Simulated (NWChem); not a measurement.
# AgI (SMILES [Ag][I]): a chain of runs

We compute a geometry optimisation (rSCAN/LANL2DZ), then vibrational wavenumbers, then the charge distribution of AgI. 

The calculation is run with NWChem 7.3.0.

1 further run of the same task is left out (set aside as unsound or not needed).

**The experiment to reproduce.**

Huber and Herzberg, Constants of Diatomic Molecules quotes, for the gas: harmonic wavenumber 206.52 cm⁻¹.

How close the calculation comes is told below.

**1. Starting point**

AgI: 2 atoms, total charge 0, spin state singlet. SMILES: `[Ag][I]`. The bond length is the measured one. The run starts from this shape.

Bond lengths: Ag1–I2 2.545 Å.

**2. A geometry optimisation at rSCAN/LANL2DZ (core potential) (run 1)**

agi.xyz reads:

```xyz
2

Ag     0.000000     0.000000     0.000000
I      0.000000     0.000000     2.544621
```

agi.nw reads:

```
start agi
memory total 2200 mb
geometry units angstrom
   load format xyz agi.xyz
end
basis spherical
   * library "lanl2dz ecp"
end
ecp
   Ag library "lanl2dz ecp"
   I library "lanl2dz ecp"
end
dft
   xc rscan
   mult 1
   grid coarse
   maxiter 200
   print low
end
driver
   tight
   maxiter 60
end
task dft optimize
```

The run is started by

```sh
$ nwchem agi.nw > agi.out
```

What it wrote:

```text
[...]
 Group name             C4v
[...]
 **** WARNING Zero Coefficient **** on atom "              Ag"
 angular momentum value: 0  standard basis set name: "lanl2dz ecp"
 input line that generated warning:
   865:       0.0997000              0.0000000              1.1128375
[...]
 d= 0,ls=0.0,diis     1   -157.2097283881 -1.85D+02  3.24D-02  3.61D-01     0.1
[...]
         Total DFT energy =     -157.265059489253
[...]
@    0    -157.26505949  0.0D+00  0.01493  0.01493  0.00000  0.00000      0.6
[...]
         Total DFT energy =     -157.265485147987
[...]
@    1    -157.26611110 -1.1D-03  0.00184  0.00184  0.03751  0.06497      1.3
[...]
@    2    -157.26613076 -2.0D-05  0.00002  0.00002  0.00615  0.01064      1.9
[...]
         Total DFT energy =     -157.266130782897
[...]
         Total DFT energy =   -157.266130782897
[...]
@    3    -157.26613078 -1.9D-08  0.00000  0.00000  0.00006  0.00010      2.2
[...]
 d= 0,ls=0.0,diis     2   -157.2661307812  1.48D-09  3.27D-06  8.06D-09     2.3
         Total DFT energy =     -157.266130781248
      One electron energy =     -331.121802023573
           Coulomb energy =      163.386752228501
    Exchange-Corr. energy =      -16.345338023124
 Nuclear repulsion energy =       26.814257036948
[...]
         Total DFT energy =   -157.266130781248
[...]
                         DFT ENERGY GRADIENTS
    atom               coordinates                        gradient
                 x          y          z           x          y          z
   1 Ag      0.000000   0.000000  -2.624283    0.000000   0.000000   0.000002
   2 I       0.000000   0.000000   2.335765    0.000000   0.000000  -0.000002
[...]
@    4    -157.26613078  1.6D-09  0.00000  0.00000  0.00000  0.00001      2.4
[...]
      Optimization converged
[...]
@    4    -157.26613078  1.6D-09  0.00000  0.00000  0.00000  0.00001      2.4
[...]
```

Run time: 2.9 s. Hardware: 1 thread of INTEL XEON PLATINUM 8581C at 2.30GHz (Emerald Rapids), shared host; peak memory 0.11 GiB.

Step by step:

| step | energy from the first frame kept (eV) |
| --- | --- |
| 0 | 0.0000 |
| 1 | -0.0286 |
| 2 | -0.0292 |
| 3 | -0.0292 |
| 4 | -0.0292 |

After the run. Bond lengths: Ag1–I2 2.625 Å.

**3. Vibrational wavenumbers at rSCAN/LANL2DZ (core potential) (run 2)**

agi2.nw reads:

```
restart agi
title "AgI"
memory 2200 mb

dft
  xc rscan
  grid coarse
  maxiter 200
  noprint "final vectors analysis"
end

task dft freq
```

The run is started by

```sh
$ nwchem agi2.nw > agi2.out
```

What it wrote:

```text
[...]
 d= 0,ls=0.0,diis     1   -157.2661307835 -1.84D+02  3.52D-07  2.18D-11     0.1
[...]
         Total DFT energy =     -157.266130783499
[...]
         Total DFT energy =     -157.266130783402
[...]
         Total DFT energy =     -157.266130783372
[...]
         Total DFT energy =     -157.266130783390
[...]
         Total DFT energy =     -157.266126637793
[...]
 d= 0,ls=0.0,diis     4   -157.2661265405 -6.56D-08  4.15D-06  4.78D-09     6.6
         Total DFT energy =     -157.266126540545
      One electron energy =     -331.226775782501
           Coulomb energy =      163.438054021326
    Exchange-Corr. energy =      -16.345831508083
 Nuclear repulsion energy =       26.868426728714
[...]
                         DFT ENERGY GRADIENTS
    atom               coordinates                        gradient
                 x          y          z           x          y          z
   1 Ag      0.000000   0.000000  -2.624283    0.000000  -0.000000   0.000847
   2 I       0.000000   0.000000   2.325765   -0.000000   0.000000  -0.000847
[...]
 Normal Eigenvalue ||           Projected Infra Red Intensities
  Mode   [cm**-1]  || [atomic units] [(debye/angs)**2] [(KM/mol)] [arbitrary]
 ------ ---------- || -------------- ----------------- ---------- -----------
    1       -0.000 ||    0.000000           0.000         0.000       0.000
    2        0.000 ||    0.001640           0.038         1.599       7.835
    3        0.000 ||    0.001640           0.038         1.599       7.835
    4        0.000 ||    0.001382           0.032         1.347       6.600
    5        0.000 ||    0.001382           0.032         1.347       6.600
    6      195.180 ||    0.006516           0.150         6.353      31.129
 ----------------------------------------------------------------------------
[...]
```

Run time: 7.5 s. Hardware: 1 thread of INTEL XEON PLATINUM 8581C at 2.30GHz (Emerald Rapids), shared host; peak memory 0.099 GiB.

**4. Energy and one-electron properties at rSCAN/LANL2DZ (core potential) (run 3)**

agi.nw reads:

```
echo
start agi
memory total 2200 mb
geometry
  Ag    0.000000    0.000000   -1.388711
  I     0.000000    0.000000    1.236034
end
basis spherical
  Ag library "lanl2dz ecp"
  I library "lanl2dz ecp"
end
ecp
  Ag library "lanl2dz ecp"
  I library "lanl2dz ecp"
end
dft
  xc rscan
  grid coarse
  iterations 200
end
property
  dipole
  mulliken
  quadrupole
  moldenfile
  molden_norm janpa
end
task dft property
```

The run is started by

```sh
$ nwchem agi.nw > agi.out
```

What it wrote:

```text
[...]
 Group name             C4v
[...]
 **** WARNING Zero Coefficient **** on atom "              Ag"
 angular momentum value: 0  standard basis set name: "lanl2dz ecp"
 input line that generated warning:
   865:       0.0997000              0.0000000              1.1128375
[...]
          Wavefunction type:  closed shell.
          No. of atoms     :     2
          No. of electrons :    26
[...]
          Charge           :     0
          Spin multiplicity:     1
[...]
          AO basis - number of functions:    30
[...]
              XC Information
              --------------
                        rSCAN Method XC Functional
                 rSCAN metaGGA Exchange Functional  1.000
                       rSCAN Correlation Potential  1.000
[...]
 d= 0,ls=0.0,diis     1   -157.2108779423 -1.84D+02  3.24D-02  3.61D-01     0.2
[...]
 d= 0,ls=0.0,diis     7   -157.2661319900 -4.44D-09  3.30D-07  4.06D-11     0.7
         Total DFT energy =     -157.266131989972
      One electron energy =     -331.122078582970
           Coulomb energy =      163.387036662251
    Exchange-Corr. energy =      -16.345342164965
 Nuclear repulsion energy =       26.814252095712
[...]
   Dipole moment        5.2726890596 Debye(s)
             DMX        0.0000000000 DMXEFC        0.0000000000
             DMY       -0.0000000000 DMYEFC        0.0000000000
             DMZ       -5.2726890596 DMZEFC        0.0000000000
   -EFC- dipole         0.0000000000 DEBYE(S)
   Total dipole         5.2726890596 DEBYE(S)
[...]
```

Wall time 1.2 s (1 thread of INTEL XEON PLATINUM 8581C at 2.30GHz (Emerald Rapids), shared host); peak memory 0.11 GiB.

**5. What came out**

| quantity | value |
| --- | --- |
| run 1, rSCAN/LANL2DZ: total energy at the end | -157.26613 Eh |
| run 1, rSCAN/LANL2DZ: bond length | 2.625 Å |
| run 2, rSCAN/LANL2DZ: energy of the last displaced shape | -157.26613 Eh |
| run 2, rSCAN/LANL2DZ: harmonic wavenumber | 195 cm⁻¹ |
| run 2, rSCAN/LANL2DZ: zero-point energy | 1.2 kJ/mol |
| run 2, rSCAN/LANL2DZ: ideal-gas entropy at 298.15 K (symmetry number 1 as used) | 63.3 cal/(mol K) |
| run 3, rSCAN/LANL2DZ: dipole moment | 5.27 D |
| run 3, rSCAN/LANL2DZ: HOMO energy | -6.01 eV |
| run 3, rSCAN/LANL2DZ: LUMO energy | -3.77 eV |
| run 3, rSCAN/LANL2DZ: HOMO–LUMO gap | 2.25 eV |

In words: The optimisation (run 1, rSCAN/LANL2DZ) took 5 steps and changed the energy by -0.029 eV. The one mode (run 2, rSCAN/LANL2DZ) is real, so the shape is a minimum at this level. Experiment gives 207 cm⁻¹ for the harmonic wavenumber (Huber and Herzberg, Constants of Diatomic Molecules), so the computed value is 11 cm⁻¹ (5 %) too low.
